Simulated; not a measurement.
# RbYb4Al: a trial structure relaxed, part 3 of 3

Aim: relax a trial structure of RbYb4Al and see where it ends.

DFT PBE, scalar-relativistic, plane waves, PAW.

**4. Spin check on a coarse mesh**

File input.yaml:

```yaml
crystal:
  lattice:
    - [0.0, 4.8500382865, 4.8500382865]
    - [4.8500382865, 0.0, 4.8500382865]
    - [4.8500382865, 4.8500382865, 0.0]
  atoms:
    - { symbol: Rb, position: [0.25, 0.25, 0.25] }
    - { symbol: Yb, position: [0.6265288758, 0.6265288758, 0.1204133727], spin: 1.0 }
    - { symbol: Yb, position: [0.6265288758, 0.1204133727, 0.6265288758], spin: 1.0 }
    - { symbol: Yb, position: [0.1204133727, 0.6265288758, 0.6265288758], spin: 1.0 }
    - { symbol: Yb, position: [0.6265288758, 0.6265288758, 0.6265288758], spin: 1.0 }
    - { symbol: Al, position: [0.0, 0.0, 0.0] }
basis:
  ecutwfc: 420
kpoints:
  mp_grid: { grid: [4, 4, 4] }
hamiltonian:
  xc: pbe
scf:
  occupations: { method: gaussian, width: 0.1 }
  lower_state_search: "off"
output:
  forces: true
  stress: true
  eigenvalues: true
  populations: true
magnetization:
  spin_polarized: true
```

On the command line:

```sh
> dft run input.yaml --threads 1 --pin off --max-ram 2560MiB --backend cpu --events-out ev --progress --plain --runs-dir out
```

Log (excerpt; [...] marks lines left out):

```text
[...]
SCF converged after 23 iterations
Magnetization: 0.0000 μB (54.0000 up, 54.0000 down)
Absolute magnetization: 0.0001 μB (∫|ρ↑−ρ↓|, with the PAW one-centre terms)
Spin contamination: 0.0000 ħ² per cell (⟨S²⟩ above its minimum at these occupations)
[...]
       -0.000000       0.000000       0.028371
  P = ⅓ Tr σ = 0.0284 GPa (0.284 kbar)
--- Band table (eV; the first three rows and the last of 16) ---
[...]
--- Löwdin populations: 6 sites ---
  site symbol       q [e]    m [muB]
     0     Rb      8.3063     0.0000
     1     Yb     24.1011     0.0000
     2     Yb     24.1011     0.0000
     3     Yb     24.1011     0.0000
     4     Yb     24.1011     0.0000
     5     Al      3.1221     0.0000
  spilling = 0.001548 (of n_electrons = 108.000000)
```

Wall time 89 s (1 thread of Arm Neoverse N1, shared host); peak memory 0.57 GiB.

Site by site:

```tsv
atom	Löwdin electrons
Rb1	8.31
Yb2	24.10
Yb3	24.10
Yb4	24.10
Yb5	24.10
Al6	3.12
```

The Löwdin counts miss 0.17 of the 108 electrons, which the atomic orbitals do not span, so they are no charges.

The same cell is solved with trial moments on Yb. The largest site moment that stays is 0.00 μB and the cell's total 0.00 μB. The workflow keeps spin only above 0.25 μB on a site, so the next run goes without spin.

**5. Final relaxation**

The end of the coarse run is made exact in the group found at a tolerance of 0.06 Å and reduced to its primitive cell.

File input.yaml:

```yaml
crystal:
  lattice:
    - [0.0, 4.8500382865, 4.8500382865]
    - [4.8500382865, 0.0, 4.8500382865]
    - [4.8500382865, 4.8500382865, 0.0]
  atoms:
    - { symbol: Rb, position: [0.25, 0.25, 0.25] }
    - { symbol: Yb, position: [0.6265288758, 0.6265288758, 0.1204133727] }
    - { symbol: Yb, position: [0.6265288758, 0.1204133727, 0.6265288758] }
    - { symbol: Yb, position: [0.1204133727, 0.6265288758, 0.6265288758] }
    - { symbol: Yb, position: [0.6265288758, 0.6265288758, 0.6265288758] }
    - { symbol: Al, position: [0.0, 0.0, 0.0] }
basis:
  ecutwfc: 420
kpoints:
  mp_grid: { grid: [8, 8, 8] }
hamiltonian:
  xc: pbe
scf:
  occupations: { method: gaussian, width: 0.1 }
output:
  forces: true
  stress: true
  eigenvalues: true
relax:
  adjacent_minimum: "off"
  f_tol: 0.01
  max_steps: 80
  cell: { stress_tol: 0.05 }
```

On the command line:

```sh
> dft run input.yaml --threads 1 --pin off --max-ram 2560MiB --backend cpu --events-out ev --progress --plain --runs-dir out
```

Log:

```text
Warning: RAYON_NUM_THREADS=1 ignored (pool sized by the plan → 1); use --threads N
[... 10 set-up lines as earlier in the session ...]
Crystal: 6 atoms, lattice volume = 228.174 Å³
Basis set: ecut = 420 eV, 4477 PW (Γ), exchange–correlation on 96×96×96 points (8 copies of the dense FFT grid, shifted against one another)
Bands: 65, of which v1, the nominal top of the filled ones, is band 54 counted from 1 (53 counted from 0)
[... 1 set-up line as earlier in the session ...]
Space group: F-43m (ITA 216), of the structure as read, at distance tolerance 6.1e-5 Å
k-points: 29 of 512 (time reversal used)
[... 10 set-up lines as earlier in the session ...]
SCF iter   1: F=—  HF=-58982.542617 eV  |F-HF|=—  |Δ(HF+E_count)|=         —  Δρ=8.08e-3  dr2=1.32e-1  ethr=1.77e-3  ⟨swp⟩=8.1  Hψ=8229  notcnv=0
preconditioner: auto → Kerker (q_TF=auto, 2.409 Å⁻¹)  [metal: Δε(μ)=0.005 eV  Ē_g=3.039 eV  σ=0.100 eV  W_gap=0.03  n_scr=58 (ndim 8)  ℏωp=21.1 eV  f_vac=0.000  D(μ)=7.32/eV (n_scr^D=58)]
SCF iter   2: F=—  HF=-58982.509317 eV  |F-HF|=—  |Δ(HF+E_count)|=   3.33e-2  Δρ=2.47e-3  dr2=1.60e-2  ethr=1.22e-4  ⟨swp⟩=2.7  Hψ=3690  notcnv=0  defer=2
SCF iter   3: F=—  HF=-58982.500050 eV  |F-HF|=—  |Δ(HF+E_count)|=   9.27e-3  Δρ=1.04e-3  dr2=4.07e-3  ethr=1.48e-5  ⟨swp⟩=1.1  Hψ=1824  notcnv=0  defer=2
SCF iter   4: F=—  HF=-58982.498914 eV  |F-HF|=—  |Δ(HF+E_count)|=   1.14e-3  Δρ=3.27e-4  dr2=2.83e-4  ethr=3.77e-6  ⟨swp⟩=2.0  Hψ=3157  notcnv=0  defer=2
SCF iter   5: F=—  HF=-58982.498978 eV  |F-HF|=—  |Δ(HF+E_count)|=   6.38e-5  Δρ=1.39e-4  dr2=6.90e-5  ethr=2.62e-7  ⟨swp⟩=2.0  Hψ=3089  notcnv=0  defer=2
SCF iter   6: F=—  HF=-58982.498826 eV  |F-HF|=—  |Δ(HF+E_count)|=   1.52e-4  Δρ=4.51e-5  dr2=7.52e-6  ethr=6.39e-8  ⟨swp⟩=2.0  Hψ=2890  notcnv=0  defer=2
SCF iter   7: F=—  HF=-58982.498828 eV  |F-HF|=—  |Δ(HF+E_count)|=   1.63e-6  Δρ=1.89e-5  dr2=1.25e-6  ethr=6.96e-9  ⟨swp⟩=2.0  Hψ=3390  notcnv=0  defer=2
SCF iter   8: F=—  HF=-58982.498828 eV  |F-HF|=—  |Δ(HF+E_count)|=   9.96e-8  Δρ=5.90e-6  dr2=1.35e-7  ethr=1.16e-9  ⟨swp⟩=2.1  Hψ=3164  notcnv=0  defer=2
SCF iter   9: F=-58982.498828 eV  HF=-58982.498828 eV  |F-HF|=3.84e-9  |Δ(HF+E_count)|=   5.21e-9  Δρ=2.10e-6  dr2=1.08e-8  ethr=9.26e-11  ⟨swp⟩=12.2  Hψ=10990  notcnv=0
SCF 1 converged in 9 iterations: F = -58982.498828 eV  dr2 = 1.08e-8
relax step   1: F+E_penalty+E_count = -58982.49882809 eV  Δ(F+E_penalty+E_count) = +0.000e0 eV  max|allowed force component| = 1.151e-2 eV/Å  Δτ_max = 0.0000 Å  P = +0.060 GPa  Ω = 228.174 Å³  (9 SCF iters, dr2 threshold 1.00e-7 eV, accepted)
Crystal: 6 atoms, lattice volume = 228.552 Å³
[... 2 set-up lines as earlier in the session ...]
iter 1 solved again at ethr=7.16e-7 eV; its pass at ethr=3.10e-3 eV (dr2=7.73e-4 eV) is discarded
SCF iter   1: F=—  HF=-58982.499200 eV  |F-HF|=—  |Δ(HF+E_count)|=         —  Δρ=4.43e-4  dr2=8.10e-4  ethr=7.16e-7  ⟨swp⟩=2.0  Hψ=7760  notcnv=0
preconditioner: auto → Kerker (q_TF=auto, 2.408 Å⁻¹)  [metal: Δε(μ)=0.003 eV  Ē_g=2.973 eV  σ=0.100 eV  W_gap=0.02  n_scr=58 (ndim 8)  ℏωp=21.1 eV  f_vac=0.000  D(μ)=7.59/eV (n_scr^D=58)]
SCF iter   2: F=—  HF=-58982.499104 eV  |F-HF|=—  |Δ(HF+E_count)|=   9.65e-5  Δρ=1.49e-4  dr2=1.49e-4  ethr=7.16e-7  ⟨swp⟩=1.0  Hψ=1885  notcnv=0
SCF iter   3: F=—  HF=-58982.499094 eV  |F-HF|=—  |Δ(HF+E_count)|=   9.23e-6  Δρ=1.02e-4  dr2=1.66e-5  ethr=1.38e-7  ⟨swp⟩=2.5  Hψ=3199  notcnv=0
SCF iter   4: F=—  HF=-58982.499102 eV  |F-HF|=—  |Δ(HF+E_count)|=   7.76e-6  Δρ=9.65e-5  dr2=3.32e-5  ethr=1.54e-8  ⟨swp⟩=2.1  Hψ=3433  notcnv=0
SCF iter   5: F=—  HF=-58982.499085 eV  |F-HF|=—  |Δ(HF+E_count)|=   1.66e-5  Δρ=4.48e-5  dr2=6.90e-6  ethr=1.54e-8  ⟨swp⟩=2.5  Hψ=3316  notcnv=0
SCF iter   6: F=—  HF=-58982.498933 eV  |F-HF|=—  |Δ(HF+E_count)|=   1.52e-4  Δρ=6.77e-6  dr2=2.10e-7  ethr=6.39e-9  ⟨swp⟩=2.4  Hψ=2959  notcnv=0
SCF iter   7: F=—  HF=-58982.498933 eV  |F-HF|=—  |Δ(HF+E_count)|=   4.14e-8  Δρ=4.49e-6  dr2=7.07e-8  ethr=1.94e-10  ⟨swp⟩=2.0  Hψ=3440  notcnv=0
SCF iter   8: F=-58982.498933 eV  HF=-58982.498933 eV  |F-HF|=5.86e-9  |Δ(HF+E_count)|=   1.56e-8  Δρ=1.51e-6  dr2=7.76e-9  ethr=8.31e-12  ⟨swp⟩=5.9  Hψ=11601  notcnv=0
SCF 2 converged in 8 iterations: F = -58982.498933 eV  dr2 = 7.76e-9
relax step   2: F+E_penalty+E_count = -58982.49893295 eV  Δ(F+E_penalty+E_count) = -1.049e-4 eV  max|allowed force component| = 3.654e-3 eV/Å  Δτ_max = 0.0026 Å  P = +0.040 GPa  Ω = 228.552 Å³  energy of the carried Pulay correction = -8.361e-5 eV  (8 SCF iters, dr2 threshold 8.97e-9 eV, accepted)
Initial wavefunctions: pseudopotential atomic-orbital guess (no wavefunctions were taken with the density)
iter 1 solved again at ethr=1.12e-6 eV; its pass at ethr=3.10e-3 eV (dr2=1.21e-3 eV) is discarded
SCF iter   1: F=—  HF=-58982.499147 eV  |F-HF|=—  |Δ(HF+E_count)|=         —  Δρ=4.58e-6  dr2=3.59e-8  ethr=1.12e-6  ⟨swp⟩=3.8  Hψ=13458  notcnv=0
eigensolver tolerance schedule: the retry pair's looser diagonalisation over-reported the residual by 33567.38 of it (diagonalisation noise at an unbounded share of the residual, at the tolerance the schedule requests for it); recorded, not acted on — ethr = c·dr2/N_el stays at c = 1.0e-1
preconditioner: auto → Kerker (q_TF=auto, 2.408 Å⁻¹)  [metal: Δε(μ)=0.003 eV  Ē_g=2.971 eV  σ=0.100 eV  W_gap=0.01  n_scr=58 (ndim 8)  ℏωp=21.1 eV  f_vac=0.000  D(μ)=7.61/eV (n_scr^D=58)]
SCF iter   2: F=—  HF=-58982.498995 eV  |F-HF|=—  |Δ(HF+E_count)|=   1.52e-4  Δρ=2.96e-6  dr2=1.84e-8  ethr=3.33e-11  ⟨swp⟩=5.0  Hψ=7941  notcnv=0
SCF iter   3: F=—  HF=-58982.498995 eV  |F-HF|=—  |Δ(HF+E_count)|=   2.30e-9  Δρ=2.29e-6  dr2=1.18e-8  ethr=1.70e-11  ⟨swp⟩=1.0  Hψ=1885  notcnv=0
SCF iter   4: F=—  HF=-58982.498995 eV  |F-HF|=—  |Δ(HF+E_count)|=   3.52e-9  Δρ=4.87e-7  dr2=1.14e-9  ethr=1.09e-11  ⟨swp⟩=2.2  Hψ=3356  notcnv=0
SCF iter   5: F=—  HF=-58982.498995 eV  |F-HF|=—  |Δ(HF+E_count)|=  4.37e-10  Δρ=3.24e-7  dr2=7.56e-10  ethr=1.05e-12  ⟨swp⟩=2.2  Hψ=3463  notcnv=0
SCF iter   6: F=—  HF=-58982.498995 eV  |F-HF|=—  |Δ(HF+E_count)|=  1.82e-10  Δρ=1.20e-7  dr2=1.47e-10  ethr=1.00e-12  ⟨swp⟩=2.0  Hψ=2341  notcnv=0
SCF iter   7: F=—  HF=-58982.498995 eV  |F-HF|=—  |Δ(HF+E_count)|=  7.28e-12  Δρ=3.71e-7  dr2=2.76e-10  ethr=1.00e-12  ⟨swp⟩=7.2  Hψ=10339  notcnv=0
SCF iter   8: F=—  HF=-58982.498995 eV  |F-HF|=—  |Δ(HF+E_count)|=    0.00e0  Δρ=2.98e-7  dr2=1.83e-10  ethr=1.00e-12  ⟨swp⟩=1.0  Hψ=1885  notcnv=0
SCF iter   9: F=-58982.498995 eV  HF=-58982.498995 eV  |F-HF|=2.91e-11  |Δ(HF+E_count)|=  2.91e-11  Δρ=1.50e-7  dr2=4.85e-11  ethr=1.00e-12  ⟨swp⟩=4.0  Hψ=8206  notcnv=0
SCF 3 converged in 9 iterations: F = -58982.498995 eV  dr2 = 4.85e-11
relax step   3: F+E_penalty+E_count = -58982.49899538 eV  Δ(F+E_penalty+E_count) = -6.243e-5 eV  max|allowed force component| = 3.679e-3 eV/Å  Δτ_max = 0.0000 Å  P = +0.041 GPa  Ω = 228.552 Å³  stress off target by 4.06e-2 GPa  SCF on the basis re-selected at this cell (its energy is not comparable with the rows above)  (9 SCF iters)
basis re-selected at this cell: Δ(F+E_penalty+E_count) = -6.243e-5 eV, ΔP = +0.000 GPa vs the last step (what re-selecting the basis moved, of the pressure what is left beyond the Pulay correction that the steps carried, after the strain that the cell walked since its last selection, with what the two solves' SCF thresholds leave and, on support functions, any second-order correction that the steps lacked; it is no measure of the basis error at this ecutwfc). This SCF's stress stands 4.06e-2 GPa from its target on what of the cell is left free (relax.cell.stress_tol is 5.00e-2 GPa) and its largest allowed force component is 3.68e-3 eV/Å (relax.f_tol is 1.00e-2 eV/Å): within both
SCF converged after 9 iterations
Free energy (F): -58982.498995 eV
Harris-Foulkes:  -58982.498995 eV  (|F-HF|=2.91e-11)
Internal energy: -58982.460941 eV  (E = F + TS)
E sigma→0 (E₀):  -58982.479968 eV
Entropy (-TS):   -0.038054 eV (-6.342 meV/atom)
Fermi energy:    7.935086 eV
--- Per-component energies (eV) ---
  E_band       = -301.799027
  E_kinetic    = 1624.973818
  E_local      = -30416.949435  (includes V_loc(G=0)·N_el)
  E_nonlocal   = 2394.195317
  E_hartree    = 13325.160301
  E_xc         = -817.686754
  E_vxc        = -971.559516  (∫ρ·V_xc dr)
  E_paw        = -32506.276658  (= ΣΔE_a)
  E_vpaw       = 417.218870  (= ΣTr[D̂ρ^β])
  E_aug_tail   = 0.000008  (compensation charges beyond the density's cutoff)
  E_ewald      = -12585.877537
  E_smearing   = -0.038054  (= −TS)
  E_closure    = -0.000000  (closes the sum)
  Σ components = -58982.498995   (vs F -58982.498995, Δ=0.00e0)
--- Forces (eV/Å), atoms counted from 1 ---
  atom   1  Rb     0.00000000     0.00000000     0.00000000
  atom   2  Yb    -0.00367907    -0.00367907     0.00367907
  atom   3  Yb    -0.00367907     0.00367907    -0.00367907
  atom   4  Yb     0.00367907    -0.00367907    -0.00367907
  atom   5  Yb     0.00367907     0.00367907     0.00367907
  atom   6  Al     0.00000000     0.00000000    -0.00000000
  max |Σ_I F_I| component: 4.29e-17 eV/Å
--- Stress (GPa, compression-positive) ---
        0.040565      -0.000000      -0.000000
       -0.000000       0.040565       0.000000
       -0.000000       0.000000       0.040565
  P = ⅓ Tr σ = 0.0406 GPa (0.406 kbar)
--- Band table (eV; the first three rows and the last of 29) ---
  k-point 0: bands = ["-43.7149", "-43.6828", "-43.6828", "-43.6828", "-19.6753", "-16.5066", "-16.2492", "-16.2492", "-16.2492", "-16.1723", "-16.1723", "-15.9678", "-15.9678", "-15.9678", "-15.8866", "-15.8866", "-15.8866", "-3.8470", "-3.8470", "-3.8470", "2.7379", "5.3318", "7.1295", "7.1295", "7.1295", "7.4066", "7.4640", "7.4640", "7.4640", "7.4887", "7.4887", "7.4887", "7.5002", "7.5002", "7.5364", "7.5364", "7.5364", "7.5764", "7.5852", "7.5852", "7.6008", "7.6008", "7.6008", "7.6030", "7.6030", "7.6030", "7.6215", "7.6215", "7.6215", "7.6600", "7.6600", "7.6600", "7.6708", "7.6708", "7.6708", "7.6768", "8.3771", "9.2722", "9.2722", "9.2722", "9.4940", "9.4940", "9.8957", "10.1224", "10.1224"]
  k-point 1: bands = ["-43.7140", "-43.6837", "-43.6828", "-43.6828", "-19.6753", "-16.4928", "-16.2452", "-16.2429", "-16.2429", "-16.1690", "-16.1690", "-15.9751", "-15.9751", "-15.9678", "-15.9065", "-15.8893", "-15.8893", "-3.8486", "-3.8469", "-3.8469", "2.8241", "5.2701", "6.9593", "7.1243", "7.1243", "7.4048", "7.4663", "7.4697", "7.4697", "7.4857", "7.4857", "7.4947", "7.5034", "7.5034", "7.5371", "7.5433", "7.5433", "7.5835", "7.5835", "7.5864", "7.5900", "7.5900", "7.6024", "7.6053", "7.6053", "7.6221", "7.6302", "7.6401", "7.6401", "7.6581", "7.6581", "7.6590", "7.6756", "7.6860", "7.7019", "7.7019", "8.5984", "9.2299", "9.2646", "9.2646", "9.5255", "9.5255", "9.8314", "10.1125", "10.1125"]
  k-point 2: bands = ["-43.7116", "-43.6861", "-43.6828", "-43.6828", "-19.6754", "-16.4575", "-16.2302", "-16.2288", "-16.2288", "-16.1562", "-16.1562", "-15.9981", "-15.9981", "-15.9678", "-15.9617", "-15.8946", "-15.8946", "-3.8525", "-3.8467", "-3.8467", "3.0643", "5.0602", "6.8253", "7.1080", "7.1080", "7.3845", "7.4399", "7.4819", "7.4819", "7.4872", "7.4872", "7.4897", "7.5097", "7.5097", "7.5352", "7.5524", "7.5524", "7.5757", "7.5757", "7.5879", "7.5879", "7.6011", "7.6011", "7.6019", "7.6062", "7.6244", "7.6287", "7.6412", "7.6412", "7.6552", "7.6592", "7.6592", "7.6733", "7.6789", "7.8178", "7.8178", "8.8868", "9.2624", "9.2624", "9.3310", "9.6098", "9.6098", "9.7170", "10.0695", "10.0695"]
  k-point 28: bands = ["-43.7012", "-43.6965", "-43.6828", "-43.6828", "-19.6756", "-16.3000", "-16.2663", "-16.1807", "-16.1719", "-16.1129", "-16.1035", "-16.0832", "-16.0818", "-16.0095", "-16.0083", "-15.9366", "-15.9360", "-3.8534", "-3.8505", "-3.8491", "3.7857", "5.2553", "5.4561", "6.3208", "7.3895", "7.4274", "7.4329", "7.4690", "7.5021", "7.5098", "7.5181", "7.5198", "7.5211", "7.5362", "7.5367", "7.5380", "7.5548", "7.5619", "7.5696", "7.5772", "7.5775", "7.5937", "7.5983", "7.6067", "7.6083", "7.6131", "7.6280", "7.6338", "7.6459", "7.6491", "7.6540", "7.6568", "7.8762", "8.1070", "8.2784", "8.3311", "9.1399", "9.1790", "9.2103", "9.2818", "9.5837", "9.8550", "10.0504", "10.4470", "10.7398"]
--- Relaxed structure (2 steps of the walk, 2 accepted, 1 SCFs on fresh bases) ---
  F+E_penalty+E_count = -58982.49899538 eV   max|allowed force component| = 3.679e-3 eV/Å   (the final SCF, on the basis selected at the relaxed cell)
  cell:  # Å, volume = 228.5525 Å³
    - [-5.732293537007539e-35, 4.852721037863785, 4.852721037863785]
    - [4.852721037863785, 4.267374077550056e-34, 4.852721037863785]
    - [4.852721037863785, 4.852721037863785, 2.292917414803015e-34]
  atoms:
    - { symbol: Rb, position: [0.25000000000000006, 0.25000000000000006, 0.25000000000000006] }
    - { symbol: Yb, position: [0.6263742542677929, 0.6263742542677929, 0.12087723719662113] }
    - { symbol: Yb, position: [0.6263742542677929, 0.12087723719662113, 0.626374254267793] }
    - { symbol: Yb, position: [0.12087723719662113, 0.6263742542677929, 0.626374254267793] }
    - { symbol: Yb, position: [0.6263742542677929, 0.6263742542677929, 0.6263742542677929] }
    - { symbol: Al, position: [7.451499268667494e-21, -3.231174169231818e-27, -7.451505731016027e-21] }
```

Wall time 4.9 min (1 thread of Arm Neoverse N1, shared host); peak memory 0.64 GiB.

Step by step:

```
step  E - E(step 1) (eV/cell)  largest force component (eV/Å)  pressure (GPa)  volume (Å³)
   1                   0.0000                          0.0115            0.06       228.17
   2                  -0.0001                          0.0037            0.04       228.55
   3                  -0.0002                          0.0037            0.04       228.55
```

Step 1 is the start. Step 3 repeats the geometry before it on a plane-wave basis chosen anew for that cell, so its energy need not be comparable with the rows above.

Lengths and angles in the start's conventional setting:

|  | before | after | change |
| --- | --- | --- | --- |
| a (Å) | 9.700 | 9.705 | +0.1 % |
| b (Å) | 9.700 | 9.705 | +0.1 % |
| c (Å) | 9.700 | 9.705 | +0.1 % |
| volume (Å³/atom) | 38.03 | 38.09 | +0.2 % |
| shortest distance (Å) | 3.388 | 3.394 | +0.2 % |
| space group (0.01 Å) | F-43m | F-43m | same |

Forces and stress were held to the start's 24 operations: a distortion of lower symmetry was not tested.

**6. Changing settings: ecutrho_ratio 6**

File input.yaml:

```yaml
crystal:
  lattice:
    - [0.0, 4.8527210379, 4.8527210379]
    - [4.8527210379, 0.0, 4.8527210379]
    - [4.8527210379, 4.8527210379, 0.0]
  atoms:
    - { symbol: Rb, position: [0.25, 0.25, 0.25] }
    - { symbol: Yb, position: [0.6263742543, 0.6263742543, 0.1208772372] }
    - { symbol: Yb, position: [0.6263742543, 0.1208772372, 0.6263742543] }
    - { symbol: Yb, position: [0.1208772372, 0.6263742543, 0.6263742543] }
    - { symbol: Yb, position: [0.6263742543, 0.6263742543, 0.6263742543] }
    - { symbol: Al, position: [0.0, 0.0, 0.0] }
basis:
  ecutwfc: 420
  ecutrho_ratio: 6
kpoints:
  mp_grid: { grid: [8, 8, 8] }
hamiltonian:
  xc: pbe
scf:
  occupations: { method: gaussian, width: 0.1 }
output:
  forces: true
  eigenvalues: true
  stress: true
```

On the command line:

```sh
> dft run input.yaml --threads 1 --pin off --max-ram 2560MiB --backend cpu --events-out ev --progress --plain --runs-dir out
```

Log (excerpt; [...] marks lines left out):

```text
Warning: RAYON_NUM_THREADS=1 ignored (pool sized by the plan → 1); use --threads N
[...]
[... 5 set-up lines as earlier in the session ...]
[...]
Crystal: 6 atoms, lattice volume = 228.552 Å³
[...]
  atom   3  Yb    -0.00366546     0.00366546    -0.00366546
  atom   4  Yb     0.00366546    -0.00366546    -0.00366546
  atom   5  Yb     0.00366546     0.00366546     0.00366546
  atom   6  Al     0.00000000     0.00000000    -0.00000000
[...]
--- Stress (GPa, compression-positive) ---
        0.040549       0.000000      -0.000000
        0.000000       0.040549       0.000000
        0.000000       0.000000       0.040549
  P = ⅓ Tr σ = 0.0405 GPa (0.405 kbar)
--- Band table (eV; the first three rows and the last of 29) ---
[...]
```

It took 76 s on 1 thread of Arm Neoverse N1, shared host; peak memory 0.69 GiB.

```tsv
run	ending	energy change	pressure (GPa)	gap (eV)	force (eV/Å)	cycles	time
step 5	converged	0	0.0	0.00	0.01	-	4.9 min
variant	converged	0.0 meV/atom	0.0	0.00	0.01	9	76 s
```

Changing the numerical grids hardly moves the energy: 0.0 meV/atom.

**7. Outcome**

The summary covers parts 1 to 3. Changes of volume or cell count from the first structure of part 1.

| quantity | value |
| --- | --- |
| symmetry at the end (tolerance 0.05 Å) | space group F-43m (No. 216) |
| conventional cell | a = 9.705 Å, b = 9.705 Å, c = 9.705 Å, α = 90.00°, β = 90.00°, γ = 90.00° |
| volume | 38.09 Å³/atom |
| energy over the elements | +0.41 eV/atom |
| gap on the mesh | none (metal) |

In words: The space group F-43m (No. 216) is kept, and the volume per atom grows by 67.7 % from the first guess. The formation energy is positive, so the separate elements lie lower. No finished test with a distortion of lower symmetry is shown, so the end may be a saddle point. The runs treat Yb without spin-orbit coupling. Where the f shell of Ce or Yb is open, it has no Hubbard U here, which places its levels poorly. Other magnetic orders were not searched.
